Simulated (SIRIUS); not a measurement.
Ge2W, 3 atoms in the cell. The typed cell holds 3 atoms: a = 4.721 Å, b = 4.721 Å, c = 4.721 Å, α = 138.83°, β = 138.83°, γ = 59.64°.  The cell isn't the ideal one: atoms moved at random.

| Property | Result |
| --- | --- |
| Program | SIRIUS 7.12.0 |
| Task | single point |
| Functional | PBE |
| Potentials or basis | all-electron FP-LAPW |
| Cutoff | 178 eV |
| Basis | apw+lo standard |
| k mesh | 11 × 11 × 11 |
| Occupations | fermi-dirac, width 0.05 eV |
| Spin | no spin polarisation |
| Muffin tin radii | Ge 2.32, W 2.56 bohr |
| Basis cutoff (gk_cutoff) | 3.62 1/bohr |
| Cutoff of density and potential (pw_cutoff) | 20 1/bohr |
| lmax of the basis | 11 |
| lmax of density and potential | 8 |
| Valence relativity | iora |
| Core states | Ge 1s2s2p, W 1s2s2p3s3p3d4s4p4d |
| Local orbitals (radial functions) | Ge 14, W 17 |
| Reference energy of the basis | 0.42 Ha |
| Smallest sphere radius times basis cutoff | 8.4 |
| Start of the SCF | LDA density |

Potentials or basis: all-electron FP-LAPW, apw+lo standard.

The run is started by

```console
$ OMP_NUM_THREADS=1 sirius.scf --input=sirius_start.json --output=start.json
$ OMP_NUM_THREADS=1 sirius.scf --input=sirius.json --output=output.json --task=1
```

Hardware: 1 thread of Arm Neoverse V1, on a shared host.

Q: Estimate the wall time of this run.

A: It took 28 min on 1 thread of Arm Neoverse V1, on a shared host, peak memory 3.7 GiB. Counts: scf iterations 9, k points 666, plane waves 245, basis 422, bands 46.
